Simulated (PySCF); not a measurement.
**HBr (hydrogen bromide): SVWN5/SBKJC (core potential)**

Aim: the energy change on altering one bond length of HBr (hydrogen bromide) at SVWN5/SBKJC (core potential), from 2 runs. 

Program for the calculation: PySCF 2.14.0.

12 further runs of the same task are left out: 3 that didn't finish, 9 set aside as unsound or not needed.

**Measured values to compare with.**

NIST CCCBDB quotes, for the gas: dipole moment 0.83 D.

The runs below are set against these values where they give the same quantity.

### 1 The system as given

The species is HBr (2 atoms), meant as a singlet with charge 0. SMILES: `Br`. Geometry: relaxed at PBE0-D4/def2-TZVP.

Bond lengths: Br1–H2 1.420 Å.

### 2 A single-point energy at SVWN5/SBKJC (core potential)

Contents of calc.py:

```python
# Br
from pyscf import gto, dft

mol = gto.Mole()
mol.atom = [
    ('Br', (-0.603220, 0.217960, -0.305050)),
    ('H', (0.603220, -0.217960, 0.305050)),
]
mol.charge = 0
mol.spin = 0
mol.verbose = 3
mol.basis = 'sbkjc'
mol.max_memory = 1860
mol.ecp = {'Br': 'sbkjc'}
mol.build()

calc0 = dft.RKS(mol, xc='svwn')
calc0.grids.level = 5
calc0.conv_tol = 1e-10
calc0.kernel()
if not calc0.converged:
    calc0 = calc0.newton().run(calc0.mo_coeff, calc0.mo_occ)

e_final = calc0.e_tot
print('E(%s) = %.9f' % ('SVWN5', e_final))
```

The run is started by

```sh
$ OMP_NUM_THREADS=1 python calc.py
```

Output:

```text
converged SCF energy = -13.8927406565919
E(SVWN5) = -13.892740657
```

Run time: 0.9 s. Hardware: 1 thread of Arm Neoverse V1, shared host; peak memory 0.12 GiB.

### 3 The distorted shape, same level

Contents of run.py:

```python
from pyscf import gto, dft

mol = gto.M(
    atom='''
Br    -1.595940     0.576657    -0.807072
H      1.139921    -0.411885     0.576461
''',
    verbose=4,
    basis='sbkjc',
    ecp={'Br': 'sbkjc'},
    spin=0,
    unit='bohr',
    charge=0,
    max_memory=1860,
)

mf = dft.RKS(mol, xc='svwn')
mf.conv_tol = 1e-10
mf.grids.level = 5
mf.kernel()
if not mf.converged:
    mf = mf.newton().run(mf.mo_coeff, mf.mo_occ)

e_tot = mf.e_tot
print('Final energy', e_tot)
```

The run is started by

```sh
$ OMP_NUM_THREADS=1 python run.py
```

Output:

```text
PySCF version 2.14.0

[INPUT] num. atoms = 2
[INPUT] num. electrons = 8
[INPUT] charge = 0
[INPUT] spin (= nelec alpha-beta = 2S) = 0
[INPUT] symmetry False subgroup None
[INPUT] Mole.unit = bohr
[INPUT] Symbol           X                Y                Z      unit          X                Y                Z       unit  Magmom
[INPUT]  1 Br    -0.844535077996   0.305153742917  -0.427084109972 AA   -1.595940000000   0.576657000000  -0.807072000000 Bohr   0.0
[INPUT]  2 H      0.603220215449  -0.217960155520   0.305050024184 AA    1.139921000000  -0.411885000000   0.576461000000 Bohr   0.0

nuclear repulsion = 2.17308383800523
number of shells = 6
number of NR pGTOs = 23
number of NR cGTOs = 10
basis = sbkjc
ecp = {'Br': 'sbkjc'}

******** <class 'pyscf.dft.rks.RKS'> ********
method = RKS
initial guess = minao
damping factor = 0
level_shift factor = 0
DIIS = <class 'pyscf.scf.diis.CDIIS'>
diis_start_cycle = 1
diis_space = 8
diis_damp = 0
SCF conv_tol = 1e-10
SCF conv_tol_grad = None
SCF max_cycles = 50
direct_scf = True
direct_scf_tol = 1e-13
XC library pyscf.dft.libxc version 7.0.0
    S. Lehtola, C. Steigemann, M. J.T. Oliveira, and M. A.L. Marques.,  SoftwareX 7, 1–5 (2018)
XC functionals = svwn
    P. A. M. Dirac.,  Math. Proc. Cambridge Philos. Soc. 26, 376 (1930)
    F. Bloch.,  Z. Phys. 57, 545 (1929)
    S. H. Vosko, L. Wilk, and M. Nusair.,  Can. J. Phys. 58, 1200 (1980)
radial grids:
    Treutler-Ahlrichs [JCP 102, 346 (1995); DOI:10.1063/1.469408] (M4) radial grids

becke partition: Becke, JCP 88, 2547 (1988); DOI:10.1063/1.454033
pruning grids: <function nwchem_prune>
grids dens level: 5
symmetrized grids: False
atomic radii adjust function: <function treutler_atomic_radii_adjust>
small_rho_cutoff = 0
Set gradient conv threshold to 1e-05
Initial guess from minao.
tot grids = 68280
init E= -13.5600637554837
  HOMO = -0.151592664812592  LUMO = 0.00747953338416685  gap/eV = 4.32857
cycle= 1 E= -13.8058840337214  delta_E= -0.246  |g|= 0.41  |ddm|= 2.39
  HOMO = -0.39103054653358  LUMO = -0.146821367545995  gap/eV = 6.64527
cycle= 2 E= -13.7817810202143  delta_E= 0.0241  |g|= 0.422  |ddm|= 1.42
  HOMO = -0.271935365954095  LUMO = -0.124870888482475  gap/eV = 4.00183
cycle= 3 E= -13.8762850751087  delta_E= -0.0945  |g|= 0.0884  |ddm|= 0.862
  HOMO = -0.269818582118309  LUMO = -0.10977670857488  gap/eV = 4.35496
cycle= 4 E= -13.8808341539165  delta_E= -0.00455  |g|= 0.00553  |ddm|= 0.145
  HOMO = -0.270668389163817  LUMO = -0.110284073321202  gap/eV = 4.36428
cycle= 5 E= -13.8808489612248  delta_E= -1.48e-05  |g|= 0.000566  |ddm|= 0.00717
  HOMO = -0.270748462542511  LUMO = -0.11030851343375  gap/eV = 4.36579
cycle= 6 E= -13.8808491365539  delta_E= -1.75e-07  |g|= 1.18e-05  |ddm|= 0.000953
  HOMO = -0.270747286235462  LUMO = -0.11030438934293  gap/eV = 4.36587
cycle= 7 E= -13.88084913663  delta_E= -7.61e-11  |g|= 1.18e-06  |ddm|= 2.22e-05
  HOMO = -0.270747698233729  LUMO = -0.110304290791152  gap/eV = 4.36589
Extra cycle  E= -13.8808491366288  delta_E= 1.25e-12  |g|= 1.93e-06  |ddm|= 4.81e-06
converged SCF energy = -13.8808491366288
Final energy -13.880849136628774
```

Run time: 0.97 s. Hardware: 1 thread of Arm Neoverse V1, shared host; peak memory 0.12 GiB.

### 4 Summary of results

Level: SVWN5/SBKJC (core potential).

| quantity | value |
| --- | --- |
| first shape: total energy | -13.89274 Eh |
| first shape: dipole moment | 1.56 D |
| first shape: HOMO energy | -7.46 eV |
| first shape: LUMO energy | -0.56 eV |
| first shape: HOMO–LUMO gap | 6.90 eV |
| distorted shape: total energy | -13.88085 Eh |
| distorted shape: dipole moment | 1.48 D |
| distorted shape: HOMO energy | -7.37 eV |
| distorted shape: LUMO energy | -3.00 eV |
| distorted shape: HOMO–LUMO gap | 4.37 eV |
| energy change with the Br1–H2 bond stretched from 1.420 to 1.705 Å | 0.324 eV |

In words: With the Br1–H2 bond stretched from 1.420 to 1.705 Å the energy rises by 0.32 eV (31.2 kJ/mol). The first shape isn't relaxed at this level, so the change isn't measured from a minimum. The measured dipole moment is 0.83 D (NIST CCCBDB); the computed value is 0.73 D (88 %) too high.
